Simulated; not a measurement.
# CH7BN2: a spread of methods and bases

How do the results and run time of CH7BN2 respond when the settings are drawn wide?

Method: the settings change from run to run; program: unnamed code, Gaussian basis.

## 1. The relaxed structure

The geometry comes from an earlier relaxation with PBE0-D4 in a triple-zeta def2 set; it is a stationary point, not always the lowest conformer.

SMILES `CNBN`, 11 atoms, charge 0, spin multiplicity 1.

Atoms are counted from 1 here; the program's logs count them from 0.

Bond lengths: C1–N2 1.440 Å, C1–H5 1.096 Å, C1–H6 1.096 Å, C1–H7 1.091 Å, N2–B3 1.407 Å, N2–H8 1.008 Å, B3–N4 1.411 Å, B3–H9 1.201 Å, N4–H10 1.005 Å, N4–H11 1.002 Å. Angles: N2–C1–H5 112.2°, N2–C1–H6 112.2°, N2–C1–H7 109.0°, H5–C1–H6 107.8°, H5–C1–H7 107.7°, H6–C1–H7 107.7°, C1–N2–B3 125.7°, C1–N2–H8 114.2°, B3–N2–H8 120.2°, N2–B3–N4 123.0°, N2–B3–H9 118.5°, N4–B3–H9 118.6°, B3–N4–H10 124.6°, B3–N4–H11 121.8°, H10–N4–H11 113.6°.

## 2. B2GP-PLYP/6-31G

This run has charge -1, multiplicity 2, coordinates scaled by 0.96, density fitting with def2-universal-jkfit.

Contents of in.yaml:

```yaml
crystal:
  periodic: [false, false, false]
  atoms:
    - {symbol: C, position_ang: [-0.936313, 1.339870, 0.279871]}
    - {symbol: N, position_ang: [-0.517632, 0.076476, -0.093805]}
    - {symbol: B, position_ang: [0.738411, -0.405018, 0.028442]}
    - {symbol: N, position_ang: [1.089185, -1.655757, -0.357207]}
    - {symbol: H, position_ang: [-1.309370, 1.892659, -0.534115]}
    - {symbol: H, position_ang: [-1.685326, 1.308821, 1.018330]}
    - {symbol: H, position_ang: [-0.121966, 1.865960, 0.674936]}
    - {symbol: H, position_ang: [-1.216034, -0.476570, -0.470490]}
    - {symbol: H, position_ang: [1.547478, 0.279768, 0.481292]}
    - {symbol: H, position_ang: [0.484607, -2.299470, -0.745205]}
    - {symbol: H, position_ang: [1.989650, -1.981458, -0.262179]}
basis:
  gaussian: {orbitals: 6-31G, fitting: {mean_field: def2-universal-jkfit}}
total_charge: -1
magnetization: {spin_polarized: true, initial_magnetization: 1}
hamiltonian: {xc: {name: B2GP-PLYP}}
output: {forces: true}
```

On the command line:

```bash
$ dft run in.yaml --threads 2 --pin off --events-out ev --progress --plain --max-ram 4352MiB
```

Standard output (excerpt; [...] marks lines left out):

```text
Functional definition: B2GP-PLYP
  name "B2GP-PLYP"
  cite "Karton, Tarnopolsky, Lamère, Schatz & Martin, J. Phys. Chem. A 112, 12868 (2008) doi:10.1021/jp801805p"
  cite "Becke, Phys. Rev. A 38, 3098 (1988) doi:10.1103/PhysRevA.38.3098"
  cite "Lee, Yang & Parr, Phys. Rev. B 37, 785 (1988) doi:10.1103/PhysRevB.37.785"
[...]
430 factors; integrals over basis functions are off by at most 3.6e-2 eV
[...]
mean field -4788.82427262 eV, -175.9860460371 hartree, gradient 1.2e-6 eV, S^2 0.751299; 7 other end points of the search recorded, 0 dependent functions left out
4 core orbitals not correlated: weight in the atoms' cores, before any rotation towards them, 1.000 or more for the frozen orbitals, at most 0.000 for the correlated occupied ones
reference -4788.82437838 eV, -175.9860499237 hartree; 13, 12 occupied and 33, 34 virtual orbitals, 430 factors
second order -11.72792660 eV of doubles, -0.00000000 eV of singles
[...]
Total energy: -4793.04643196 eV, -176.1412075309 hartree
Atom 0 at    -0.936313     1.339870     0.279871 Å, force     0.243820     0.723592     0.331176 eV/Å
Atom 1 at    -0.517632     0.076476    -0.093805 Å, force     0.221458     1.624618     0.664935 eV/Å
Atom 2 at     0.738411    -0.405018     0.028442 Å, force     0.836957     0.281692     0.307333 eV/Å
Atom 3 at     1.089185    -1.655757    -0.357207 Å, force     0.878571     0.330579     0.336213 eV/Å
Atom 4 at    -1.309370     1.892659    -0.534115 Å, force    -0.883218     1.140835    -1.576373 eV/Å
Atom 5 at    -1.685326     1.308821     1.018330 Å, force    -1.606451     0.017853     1.409345 eV/Å
Atom 6 at    -0.121966     1.865960     0.674936 Å, force     1.379676     1.185144     0.779667 eV/Å
Atom 7 at    -1.216034    -0.476570    -0.470490 Å, force    -2.625501    -2.985223    -1.756466 eV/Å
Atom 8 at     1.547478     0.279768     0.481292 Å, force     1.243152     1.162175     0.737600 eV/Å
Atom 9 at     0.484607    -2.299470    -0.745205 Å, force    -3.050117    -2.271438    -1.590523 eV/Å
Atom 10 at     1.989650    -1.981458    -0.262179 Å, force     3.361653    -1.209827     0.357093 eV/Å
Dipole moment:     0.011315     0.691617     0.262766 e Å
```

Run time: 7 s. Hardware: 2 threads of Arm Neoverse V1, shared host.

Largest force 4.346 eV/Å, ⟨S²⟩ 0.751.

## 3. PBE0/def2-mTZVP

Options: unrestricted orbitals, atoms shaken by 0.03 Å, density fitting with def2-universal-jkfit, a grid of angular degree 47, a point charge of 2.00 e beside it, D3(BJ) dispersion.

Contents of in.yaml:

```yaml
crystal:
  periodic: [false, false, false]
  atoms:
    - {symbol: C, position_ang: [-1.028585, 1.409288, 0.317349]}
    - {symbol: N, position_ang: [-0.558497, 0.061960, -0.066491]}
    - {symbol: B, position_ang: [0.834577, -0.438334, 0.059252]}
    - {symbol: N, position_ang: [1.113485, -1.726022, -0.374550]}
    - {symbol: H, position_ang: [-1.390712, 2.002168, -0.526794]}
    - {symbol: H, position_ang: [-1.780914, 1.313112, 1.037196]}
    - {symbol: H, position_ang: [-0.123558, 1.842805, 0.770411]}
    - {symbol: H, position_ang: [-1.266904, -0.466677, -0.492111]}
    - {symbol: H, position_ang: [1.625063, 0.262440, 0.477469]}
    - {symbol: H, position_ang: [0.503011, -2.377635, -0.772535]}
    - {symbol: H, position_ang: [2.064499, -2.109388, -0.263927]}
basis:
  gaussian: {orbitals: def2-mTZVP, fitting: {mean_field: def2-universal-jkfit}, final_grid: {core_spheres: 20, valence_spheres: 16, degree: 47}, point_charges: [{charge: 2.00, position_ang: [5.046, 0.427, 0.961]}]}
magnetization: {spin_polarized: true, initial_magnetization: 0}
hamiltonian: {xc: {name: PBE0}, dispersion: d3bj}
output: {forces: true}
```

Same command.

Standard output (excerpt; [...] marks lines left out):

```text
Functional definition: PBE0
  name "PBE0"
  cite "Adamo & Barone, J. Chem. Phys. 110, 6158 (1999) doi:10.1063/1.478522"
  cite "Perdew, Burke & Ernzerhof, Phys. Rev. Lett. 77, 3865 (1996) doi:10.1103/PhysRevLett.77.3865"
  parent pbe
[...]
430 factors; integrals over basis functions are off by at most 4.0e-1 eV
[...]
mean field -4805.17290142 eV, -176.5868470641 hartree, gradient 5.5e-5 eV, S^2 0.000000; 0 other end points of the search recorded, 0 dependent functions left out
[...]
reference -4805.17293296 eV, -176.5868482229 hartree; 16, 16 occupied and 81, 81 virtual orbitals, 430 factors
Total energy: -4805.31450062 eV, -176.5920507388 hartree
Atom 0 at    -1.028585     1.409288     0.317349 Å, force     2.259353    -1.007934    -0.871732 eV/Å
Atom 1 at    -0.558497     0.061960    -0.066491 Å, force     3.301509     1.033280     0.874028 eV/Å
Atom 2 at     0.834577    -0.438334     0.059252 Å, force    -5.532656     0.010174    -1.360651 eV/Å
Atom 3 at     1.113485    -1.726022    -0.374550 Å, force     3.328518     0.034358     0.781866 eV/Å
Atom 4 at    -1.390712     2.002168    -0.526794 Å, force     0.185316    -0.027434     0.023126 eV/Å
Atom 5 at    -1.780914     1.313112     1.037196 Å, force    -1.228765     0.112317     1.223227 eV/Å
Atom 6 at    -0.123558     1.842805     0.770411 Å, force    -0.624817     0.591864    -0.053070 eV/Å
Atom 7 at    -1.266904    -0.466677    -0.492111 Å, force    -0.822698    -1.108825    -0.625183 eV/Å
Atom 8 at     1.625063     0.262440     0.477469 Å, force     1.841750     1.220600     0.899278 eV/Å
Atom 9 at     0.503011    -2.377635    -0.772535 Å, force    -1.132012    -0.903827    -0.579530 eV/Å
Atom 10 at     2.064499    -2.109388    -0.263927 Å, force    -1.128043     0.004127    -0.256820 eV/Å
Dipole moment:    -0.618009    -0.258009    -0.217272 e Å
```

Run time: 4.3 s. Hardware: 2 threads of Arm Neoverse V1, shared host.

Largest force 5.698 eV/Å, dipole 3.38 D, ⟨S²⟩ 0.000.

## 4. revPBE0/aug-pcseg-2

This run has atoms shaken by 0.03 Å, a grid of angular degree 23.

Contents of in.yaml:

```yaml
crystal:
  periodic: [false, false, false]
  atoms:
    - {symbol: C, position_ang: [-0.994507, 1.432278, 0.309078]}
    - {symbol: N, position_ang: [-0.523742, 0.080818, -0.079367]}
    - {symbol: B, position_ang: [0.775204, -0.458341, 0.037220]}
    - {symbol: N, position_ang: [1.133522, -1.755252, -0.372504]}
    - {symbol: H, position_ang: [-1.368716, 1.968337, -0.549564]}
    - {symbol: H, position_ang: [-1.743558, 1.442277, 1.092571]}
    - {symbol: H, position_ang: [-0.146273, 1.947669, 0.735461]}
    - {symbol: H, position_ang: [-1.276149, -0.482401, -0.481816]}
    - {symbol: H, position_ang: [1.604749, 0.301085, 0.479046]}
    - {symbol: H, position_ang: [0.507767, -2.404407, -0.783117]}
    - {symbol: H, position_ang: [2.095767, -2.070961, -0.275819]}
basis:
  gaussian: {orbitals: aug-pcseg-2, final_grid: {core_spheres: 8, valence_spheres: 7, degree: 23}}
hamiltonian: {xc: {name: revPBE0}}
```

Launched as before.

Standard output:

```text
Functional definition: revPBE0
  name "revPBE0"
  cite "Zhang & Yang, Phys. Rev. Lett. 80, 890 (1998) doi:10.1103/PhysRevLett.80.890"
  cite "Adamo & Barone, J. Chem. Phys. 110, 6158 (1999) doi:10.1063/1.478522"
  cite "Perdew, Burke & Ernzerhof, Phys. Rev. Lett. 77, 3865 (1996) doi:10.1103/PhysRevLett.77.3865"
  parameter a = 0.25
  parameter kappa = 1.245
  parameter beta = 0.06672455060314922
  exchange = (1 - a)*pbe_x(kappa = kappa, mu = beta*pi^2/3) + a*exact_x
  correlation = pbe_c(beta = beta)
1199 factors; their error is unknown
mean field evaluation 1: about -4797.2892 eV, gradient 7.7e1 eV
mean field evaluation 2: about -4786.6943 eV, gradient 1.0e2 eV
mean field evaluation 4: about -4809.2118 eV, gradient 5.4e0 eV
mean field evaluation 8: about -4809.2643 eV, gradient 4.2e-1 eV
mean field evaluation 16: about -4809.2645 eV, gradient 2.6e-5 eV
mean field -4809.26448192 eV, -176.7372098741 hartree, gradient 2.6e-5 eV, S^2 0.000000; 0 other end points of the search recorded, 0 dependent functions left out
reference -4809.26454293 eV, -176.7372121161 hartree; 16, 16 occupied and 329, 329 virtual orbitals, 1199 factors
Total energy: -4809.26454293 eV, -176.7372121161 hartree
```

It took 5.5 s on 2 threads of Arm Neoverse V1, shared host; peak memory 0.67 GiB.

## 5. r2SCAN0/aug-cc-pVTZ

Set apart from the defaults: D4 dispersion.

Contents of in.yaml:

```yaml
crystal:
  periodic: [false, false, false]
  atoms:
    - {symbol: C, position_ang: [-0.975326, 1.395698, 0.291533]}
    - {symbol: N, position_ang: [-0.539200, 0.079663, -0.097713]}
    - {symbol: B, position_ang: [0.769178, -0.421893, 0.029627]}
    - {symbol: N, position_ang: [1.134567, -1.724747, -0.372091]}
    - {symbol: H, position_ang: [-1.363927, 1.971520, -0.556369]}
    - {symbol: H, position_ang: [-1.755548, 1.363355, 1.060761]}
    - {symbol: H, position_ang: [-0.127048, 1.943709, 0.703059]}
    - {symbol: H, position_ang: [-1.266702, -0.496427, -0.490094]}
    - {symbol: H, position_ang: [1.611956, 0.291425, 0.501346]}
    - {symbol: H, position_ang: [0.504799, -2.395281, -0.776255]}
    - {symbol: H, position_ang: [2.072552, -2.064019, -0.273103]}
basis:
  gaussian: {orbitals: aug-cc-pVTZ}
hamiltonian: {xc: {name: r2SCAN0}, dispersion: d4}
output: {forces: true}
```

Launched as before.

Standard output (excerpt; [...] marks lines left out):

```text
Functional definition: r2SCAN0
  name "r2SCAN0"
  cite "Bursch, Neugebauer, Ehlert & Grimme, J. Chem. Phys. 156, 134105 (2022) doi:10.1063/5.0086040"
  cite "Furness, Kaplan, Ning, Perdew & Sun, J. Phys. Chem. Lett. 11, 8208 (2020) doi:10.1021/acs.jpclett.0c02405"
  cite "Furness, Kaplan, Ning, Perdew & Sun, J. Phys. Chem. Lett. 11, 9248 (2020) doi:10.1021/acs.jpclett.0c03077"
  parent r2scan
[...]
1290 factors; their error is unknown
[...]
mean field -4808.04091993 eV, -176.6922448003 hartree, gradient 9.6e-6 eV, S^2 0.000000; 0 other end points of the search recorded, 0 dependent functions left out
[...]
reference -4808.04093533 eV, -176.6922453661 hartree; 16, 16 occupied and 329, 329 virtual orbitals, 1290 factors
Total energy: -4808.08493900 eV, -176.6938624711 hartree
Atom 0 at    -0.975326     1.395698     0.291533 Å, force    -0.040841     0.162161     0.051293 eV/Å
Atom 1 at    -0.539200     0.079663    -0.097713 Å, force    -0.090479    -0.135592    -0.072972 eV/Å
Atom 2 at     0.769178    -0.421893     0.029627 Å, force     0.033202     0.046732     0.025335 eV/Å
Atom 3 at     1.134567    -1.724747    -0.372091 Å, force     0.040431    -0.143558    -0.044043 eV/Å
Atom 4 at    -1.363927     1.971520    -0.556369 Å, force     0.069690    -0.109786     0.143377 eV/Å
Atom 5 at    -1.755548     1.363355     1.060761 Å, force     0.137420    -0.004507    -0.136177 eV/Å
Atom 6 at    -0.127048     1.943709     0.703059 Å, force    -0.145004    -0.098952    -0.072383 eV/Å
Atom 7 at    -1.266702    -0.496427    -0.490094 Å, force     0.170161     0.128656     0.089453 eV/Å
Atom 8 at     1.611956     0.291425     0.501346 Å, force    -0.092312    -0.076094    -0.050824 eV/Å
Atom 9 at     0.504799    -2.395281    -0.776255 Å, force     0.147725     0.157426     0.094821 eV/Å
Atom 10 at     2.072552    -2.064019    -0.273103 Å, force    -0.229993     0.073514    -0.027880 eV/Å
Dipole moment:    -0.188470    -0.175984    -0.111714 e Å
```

Wall time 18 s (2 threads of Arm Neoverse V1, shared host); peak memory 1.1 GiB.

Largest force 0.243 eV/Å, dipole 1.35 D.

(Continued in part 2 of 2.)
